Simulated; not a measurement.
# DyZr2Se: from a guess to a relaxed structure, part 2 of 2

Where does this trial cell of DyZr2Se go when cell and atoms are let free?

DFT PBE, scalar-relativistic, plane waves, PAW; 4f electrons in the core of a trivalent norm-conserving potential.

## Step 4: Another rough relaxation

The end of the coarse run is made exact in the group found at a tolerance of 0.06 Å and reduced to its primitive cell.

File input.yaml:

```yaml
crystal:
  lattice:
    - [5.2929779723, 0.0, 0.0]
    - [0.0, 5.2929779723, 0.0]
    - [0.0, 0.0, 3.6573993526]
  atoms:
    - { symbol: Dy, position: [0.5, 0.5, 0.5] }
    - { symbol: Zr, position: [0.0, 0.5, 0.0] }
    - { symbol: Zr, position: [0.5, 0.0, 0.0] }
    - { symbol: Se, position: [0.0, 0.0, 0.0] }
basis:
  ecutwfc: 630
kpoints:
  mp_grid: { grid: [4, 4, 6] }
hamiltonian:
  xc: pbe
  pseudopotentials:
    kind: paw
    paw: { Dy: "pseudopotentials/pbe/nc/lanthanide_3plus/Dy.nc.paw" }
scf:
  occupations: { method: gaussian, width: 0.1 }
  lower_state_search: "off"
output:
  forces: true
  stress: true
  eigenvalues: true
relax:
  adjacent_minimum: "off"
  f_tol: 0.04
  max_steps: 70
  cell: { stress_tol: 0.4 }
```

Command:

```bash
> dft run input.yaml --threads 1 --pin off --max-ram 2560MiB --backend cpu --events-out ev --progress --plain --runs-dir out
```

The program printed, shortened:

```text
[...]
relax step   3: F+E_penalty+E_count = -15018.61364628 eV  Δ(F+E_penalty+E_count) = +1.482e-4 eV  max|allowed force component| = 3.944e-30 eV/Å  Δτ_max = 0.0000 Å  P = +0.100 GPa  Ω = 100.918 Å³  stress off target by 1.36e-1 GPa  SCF on the basis re-selected at this cell (its energy is not [...]
SCF converged after 6 iterations
Free energy (F): -15018.613646 eV
[...]
E sigma→0 (E₀):  -15018.602620 eV
Entropy (-TS):   -0.022053 eV (-5.513 meV/atom)
Fermi energy:    11.872413 eV
[...]
--- Forces (eV/Å), atoms counted from 1 ---
  atom   1  Dy     0.00000000    -0.00000000     0.00000000
  atom   2  Zr     0.00000000    -0.00000000     0.00000000
  atom   3  Zr     0.00000000     0.00000000     0.00000000
  atom   4  Se    -0.00000000     0.00000000     0.00000000
[...]
--- Stress (GPa, compression-positive) ---
        0.136194      -0.000000      -0.000000
       -0.000000       0.136194      -0.000000
       -0.000000      -0.000000       0.027301
  P = ⅓ Tr σ = 0.0999 GPa (0.999 kbar)
--- Band table (eV; the first three rows and the last of 24) ---
[...]
--- Relaxed structure (2 steps of the walk, 2 accepted, 1 SCFs on fresh bases) ---
  F+E_penalty+E_count = -15018.61364628 eV   max|allowed force component| = 3.944e-30 eV/Å   (the final SCF, on the basis selected at the relaxed cell)
  cell:  # Å, volume = 100.9184 Å³
    - [5.333713395726085, -5.446151629410908e-35, -3.8123061405876357e-34]
    - [-5.446151629410908e-35, 5.333713395726085, -2.178460651764363e-34]
    - [-2.6342686637782105e-34, -1.5052963793018345e-34, 3.5474078071028026]
  atoms:
    - { symbol: Dy, position: [0.5, 0.5, 0.5] }
    - { symbol: Zr, position: [4.7424165562041006e-35, 0.5, -4.936730033540047e-36] }
    - { symbol: Zr, position: [0.5, -2.9137634737003735e-36, 1.6455766778466787e-36] }
    - { symbol: Se, position: [1.1499149782108077e-34, -3.5533700898785055e-37, 1.6455766778466818e-36] }
```

Run time: 45 s. Hardware: 1 thread of Intel Xeon Platinum 8259CL at 2.50GHz (Skylake/Cascade Lake), shared host; peak memory 0.52 GiB.

## Step 5: Spin check on a coarse mesh

File input.yaml:

```yaml
crystal:
  lattice:
    - [5.3337133957, 0.0, 0.0]
    - [0.0, 5.3337133957, 0.0]
    - [0.0, 0.0, 3.5474078071]
  atoms:
    - { symbol: Dy, position: [0.5, 0.5, 0.5] }
    - { symbol: Zr, position: [0.0, 0.5, 0.0], spin: 1.0 }
    - { symbol: Zr, position: [0.5, 0.0, 0.0], spin: 1.0 }
    - { symbol: Se, position: [0.0, 0.0, 0.0] }
basis:
  ecutwfc: 630
kpoints:
  mp_grid: { grid: [4, 4, 6] }
hamiltonian:
  xc: pbe
  pseudopotentials:
    kind: paw
    paw: { Dy: "pseudopotentials/pbe/nc/lanthanide_3plus/Dy.nc.paw" }
scf:
  occupations: { method: gaussian, width: 0.1 }
  lower_state_search: "off"
output:
  forces: true
  stress: true
  eigenvalues: true
  populations: true
magnetization:
  spin_polarized: true
```

Command:

```bash
> dft run input.yaml --threads 1 --pin off --max-ram 2560MiB --backend cpu --events-out ev --progress --plain --runs-dir out
```

The program printed, shortened:

```text
[...]
SCF converged after 16 iterations
Magnetization: 0.0000 μB (25.5000 up, 25.5000 down)
Absolute magnetization: 0.0000 μB (∫|ρ↑−ρ↓|, with the PAW one-centre terms)
Spin contamination: 0.0000 ħ² per cell (⟨S²⟩ above its minimum at these occupations)
Per-site moments (μB) at R_I (Å): [(1.8520027241335777e-6, 1.3211693181812119), (1.9958192049059337e-6, 1.100078387863125), (1.995819204900919e-6, 1.100078387863125), (-1.1294611612849538e-7, 1.100078387863125)]
Free energy (F): -15018.613646 eV
[...]
E sigma→0 (E₀):  -15018.602620 eV
Entropy (-TS):   -0.022053 eV (-5.513 meV/atom)
Fermi energy:    11.872415 eV
[...]
--- Forces (eV/Å), atoms counted from 1 ---
  atom   1  Dy    -0.00000000    -0.00000000     0.00000000
  atom   2  Zr    -0.00000000     0.00000000     0.00000000
  atom   3  Zr     0.00000000     0.00000000     0.00000000
  atom   4  Se     0.00000000     0.00000000     0.00000000
[...]
--- Stress (GPa, compression-positive) ---
        0.136201       0.000000       0.000000
        0.000000       0.136201       0.000000
        0.000000       0.000000       0.027315
  P = ⅓ Tr σ = 0.0999 GPa (0.999 kbar)
--- Band table (eV; the first three rows and the last of 48) ---
[...]
--- Löwdin populations: 4 sites ---
  site symbol       q [e]    m [muB]
     0     Dy     11.1301     0.0000
     1     Zr     11.7744     0.0000
     2     Zr     11.7744     0.0000
     3     Se     16.1291    -0.0000
  spilling = 0.003766 (of n_electrons = 51.000000)
```

Wall time 56 s (1 thread of Intel Xeon Platinum 8259CL at 2.50GHz (Skylake/Cascade Lake), shared host); peak memory 0.58 GiB.

Site by site:

| atom | Löwdin electrons |
| --- | --- |
| Dy1 | 11.13 |
| Zr2 | 11.77 |
| Zr3 | 11.77 |
| Se4 | 16.13 |

The Löwdin counts miss 0.19 of the 51 electrons, which the atomic orbitals do not span, so they are no charges.

The same cell is solved with trial moments on Zr. The largest site moment that stays is 0.00 μB and the cell's total 0.00 μB. The workflow keeps spin only above 0.25 μB on a site, so the next run goes without spin.

## Step 6: Final relaxation

The end of the coarse run is made exact in the group found at a tolerance of 0.06 Å and reduced to its primitive cell.

File input.yaml:

```yaml
crystal:
  lattice:
    - [5.3337133957, 0.0, 0.0]
    - [0.0, 5.3337133957, 0.0]
    - [0.0, 0.0, 3.5474078071]
  atoms:
    - { symbol: Dy, position: [0.5, 0.5, 0.5] }
    - { symbol: Zr, position: [0.0, 0.5, 0.0] }
    - { symbol: Zr, position: [0.5, 0.0, 0.0] }
    - { symbol: Se, position: [0.0, 0.0, 0.0] }
basis:
  ecutwfc: 630
kpoints:
  mp_grid: { grid: [10, 10, 14] }
hamiltonian:
  xc: pbe
  pseudopotentials:
    kind: paw
    paw: { Dy: "pseudopotentials/pbe/nc/lanthanide_3plus/Dy.nc.paw" }
scf:
  occupations: { method: gaussian, width: 0.1 }
output:
  forces: true
  stress: true
  eigenvalues: true
relax:
  adjacent_minimum: "off"
  f_tol: 0.01
  max_steps: 80
  cell: { stress_tol: 0.05 }
```

Command:

```bash
> dft run input.yaml --threads 1 --pin off --max-ram 2560MiB --backend cpu --events-out ev --progress --plain --runs-dir out
```

The program printed, shortened:

```text
Warning: RAYON_NUM_THREADS=1 ignored (pool sized by the plan → 1); use --threads N
Dy: read from a norm-conserving record beside PAW files; such a site has no one-centre terms, and under a hybrid no exact exchange with its core (scaled_semilocal), whatever hamiltonian.pseudopotentials.frozen_core_exchange says
[...]
Pseudopotentials: kind: paw
Pseudopotential: Dy, nc, valence charge 11, recommended cutoff 625.861884 eV (normal), <dir>
Pseudopotential: Zr, paw, valence charge 12, recommended cutoff 420 eV (normal), Zr.paw
Pseudopotential: Se, paw, valence charge 16, recommended cutoff 420 eV (normal), Se.paw
Functional definition: PBE
[...]
Crystal: 4 atoms, lattice volume = 100.918 Å³
Basis set: ecut = 630 eV, 3611 PW (Γ), exchange–correlation on 90×90×60 points (8 copies of the dense FFT grid, shifted against one another)
[...]
  atom   3  Zr     0.00000000     0.00000000     0.00000000
  atom   4  Se     0.00000000     0.00000000     0.00000000
[...]
--- Stress (GPa, compression-positive) ---
        0.004284       0.000000       0.000000
        0.000000       0.004284       0.000000
        0.000000       0.000000       0.002378
  P = ⅓ Tr σ = 0.0036 GPa (0.036 kbar)
--- Band table (eV; the first three rows and the last of 168) ---
[...]
--- Relaxed structure (3 steps of the walk, 3 accepted, 1 SCFs on fresh bases) ---
  F+E_penalty+E_count = -15018.62367336 eV   max|allowed force component| = 2.761e-30 eV/Å   (the final SCF, on the basis selected at the relaxed cell)
  cell:  # Å, volume = 101.0728 Å³
    - [5.32877119969088, -5.515946098324854e-35, 0.0]
    - [-5.515946098324854e-35, 5.32877119969088, 0.0]
    - [0.0, 0.0, 3.5594291418106287]
  atoms:
    - { symbol: Dy, position: [0.5, 0.5, 0.5] }
    - { symbol: Zr, position: [-9.509544584703623e-35, 0.5, 0.0] }
    - { symbol: Zr, position: [0.5, -2.5375094381133044e-36, 0.0] }
    - { symbol: Se, position: [6.632277206081671e-35, 5.3612497204563044e-36, 0.0] }
```

Run time: 6.4 min. Hardware: 1 thread of Intel Xeon Platinum 8259CL at 2.50GHz (Skylake/Cascade Lake), shared host; peak memory 0.96 GiB.

The steps of the relaxation:

```
step  energy from step 1 (eV/cell)  largest force component (eV/Å)  pressure (GPa)  volume (Å³)
   1                        0.0000                          0.0000            0.01       100.92
   2                       -0.0002                          0.0000           -0.02       101.16
   3                       -0.0003                          0.0000            0.00       101.07
   4                       -0.0003                          0.0000            0.00       101.07
```

Step 1 is the start. Step 4 repeats the geometry before it on a plane-wave basis chosen anew for that cell, so its energy need not be comparable with the rows above.

|  | before | after | change |
| --- | --- | --- | --- |
| a (Å) | 5.334 | 5.329 | -0.1 % |
| b (Å) | 5.334 | 5.329 | -0.1 % |
| c (Å) | 3.547 | 3.559 | +0.3 % |
| volume (Å³/atom) | 25.23 | 25.27 | +0.2 % |
| shortest distance (Å) | 2.667 | 2.664 | -0.1 % |
| space group (0.01 Å) | P4/mmm | P4/mmm | same |

Forces and stress were held to the start's 16 operations: a distortion of lower symmetry was not tested.

## Step 7: Results

The summary covers parts 1 to 2. Changes of volume or cell count from the first structure of part 1.

```
                              quantity                                                                      value
symmetry at the end (tolerance 0.05 Å)                                               space group P4/mmm (No. 123)
                     conventional cell  a = 5.329 Å, b = 5.329 Å, c = 3.559 Å, α = 90.00°, β = 90.00°, γ = 90.00°
                                volume                                                              25.27 Å³/atom
              energy over the elements                                                              -0.18 eV/atom
                       gap on the mesh                                                               none (metal)
```

**Reading.** The symmetry goes from space group P-4m2 (No. 115) to space group P4/mmm (No. 123), and the volume per atom shrinks by 8.3 % from the first guess. It lies below the elements, which doesn't yet make it stable: competing phases were not computed in this session. No finished test with a distortion of lower symmetry is shown, so the end may be a saddle point. Spin-orbit coupling is left out for Dy. A spin-polarised run here lost its starting moments, which speaks against magnetism, though one start doesn't rule it out. The lanthanide's 4f electrons sit in the core of its potential, so it is trivalent by construction and shows no f bands or moments. Other magnetic orders were not searched.
